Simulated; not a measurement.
# SrMn2As2 (P-3m1): electronic structure

What is the electronic structure of SrMn2As2 (P-3m1) at the cell found before?

Computed with an electronic-structure code (DFT LDA, scalar-relativistic, plane waves, PAW, unless a step's input says otherwise).

## Step 1: Starting point

The structure is trigonal, space group P-3m1 (No. 164). The conventional cell has a = 3.996 Å, b = 3.996 Å, c = 7.107 Å, α = 90.00°, β = 90.00°, γ = 120.00°. Sr (site symmetry -3m) has 6 As at 3.05 Å as nearest neighbours. Mn (site symmetry 3m) has 4 As at 2.31 to 2.44 Å as nearest neighbours. As (site symmetry 3m) has 4 Mn at 2.31 to 2.44 Å and 3 Sr at 3.05 Å as nearest neighbours.

Structure file:

```
Sr Mn As
1.0
     3.99609    0.00000    0.00000
    -1.99804    3.46071    0.00000
     0.00000    0.00000    7.10743
Sr Mn As
1 2 2
Cartesian
  0.0000 0.0000 0.0000
  0.0000 2.3071 4.3140
  1.9980 1.1536 2.7934
  0.0000 2.3071 2.0010
  1.9980 1.1536 5.1065
```

The moments start at Mn 3.01, -3.01 μB.

## Step 2: A single point with the electronic structure

Input file input.yaml:

```yaml
crystal:
  lattice:
    - [3.9960888614, 0.0, 0.0]
    - [-1.9980444307, 3.4607144697, 0.0]
    - [0.0, 0.0, 7.1074263973]
  atoms:
    - { symbol: Sr, position: [0.0, 0.0, 1.2351e-06] }
    - { symbol: Mn, position: [0.3333333333, 0.6666666667, 0.6069665949], spin: 3.01 }
    - { symbol: Mn, position: [0.6666666667, 0.3333333333, 0.3930323912], spin: -3.01 }
    - { symbol: As, position: [0.3333333333, 0.6666666667, 0.2815319308] }
    - { symbol: As, position: [0.6666666667, 0.3333333333, 0.718467848] }
basis:
  ecutwfc: 420
  ecutrho_ratio: 4
kpoints:
  mp_grid: { grid: [12, 12, 6] }
  band_path:
    path:
      - [[0.0, 0.0, 0.0], [0.5, 0.0, 0.0], [0.33333333, 0.33333333, 0.0], [0.0, 0.0, 0.0], [0.0, 0.0, 0.5], [0.5, 0.0, 0.5], [0.33333333, 0.33333333, 0.5], [0.0, 0.0, 0.5]]
      - [[0.5, 0.0, 0.5], [0.5, 0.0, 0.0]]
      - [[0.33333333, 0.33333333, 0.5], [0.33333333, 0.33333333, 0.0]]
    npoints: 14
hamiltonian:
  xc: lda
scf:
  occupations: { method: gaussian, width: 0.05 }
  lower_state_search: "off"
  n_extra_bands: 25
output:
  forces: true
  stress: true
  eigenvalues: true
  populations: true
  dos: { projected: true, de: 0.02, nscf_kmesh: { grid: [18, 18, 9] } }
  bader: true
magnetization:
  spin_polarized: true
checkpoint:
  read: start.run
  write: ck
  compress: false
  write_wavefunctions: false
  write_every: 100000
```

It reads its starting density from start.run, saved by an earlier run on this cell.

On the command line:

```
> dft run input.yaml --threads 2 --pin off --max-ram 5120MiB --backend cpu --events-out ev --progress --plain --runs-dir out
```

Q: Predict the outcome of this session. Wanted: pressure; gap; states at the Fermi level; spin moments in spheres; Bader charges.

As calculated:

| quantity | value |
| --- | --- |
| pressure | 0.03 GPa |
| gap | none (metal) |
| states at the Fermi level | about 3 per eV per cell |
| spin moments in spheres | Mn 2.74, -2.74 μB |
| Bader charges | Sr +1.25; Mn +0.47; As -1.10 e |

In words: Only this one magnetic order is considered here. It comes out metallic; the largest share of the states at the Fermi level is Mn 3d (88 % of the projected weight). The Bader partition leaves Sr most positive, at +1.25 e. A measured lattice constant a of SrMn2As2 is 4.29 Å (5 K; “Collinear antiferromagnetism in trigonal SrMn2As2 revealed by single-crystal neutron diffraction”, 2016, arxiv:1605.02004); the calculated 3.996 Å misses it by -6.9 %. So large a difference can come from the functional (as between layers that it hardly binds), but also from another choice of axes, another phase or a misread value. 2 values of this kind are on record (4.29 to 4.2962 Å); this one was drawn at random, those with a stated uncertainty first. The calculation is for 0 K without zero-point motion. Against the measured lattice constant c of SrMn2As2, 7.24 Å (5 K; “Collinear antiferromagnetism in trigonal SrMn2As2 revealed by single-crystal neutron diffraction”, 2016, arxiv:1605.02004), the calculated 7.107 Å is off by -1.8 %. 2 values of this kind are on record (7.24 to 7.2997 Å); this one was drawn at random, those with a stated uncertainty first.

**Sources of the measured values.**

“Collinear antiferromagnetism in trigonal SrMn2As2 revealed by single-crystal neutron diffraction”, 2016, arxiv:1605.02004 reports, for a bulk crystal of SrMn2As2 at 5 K: lattice constant a 4.29 ± 0.01 Å; lattice constant c 7.24 ± 0.01 Å.

Run time: the run behind this (5 atoms in its input, 3 SCF iterations) took 4.2 min of wall time on 2 threads of Intel Xeon Platinum 8259CL (Skylake/Cascade Lake), with a peak memory of 1.9 GiB. The host was shared with other jobs. The program was a development build.
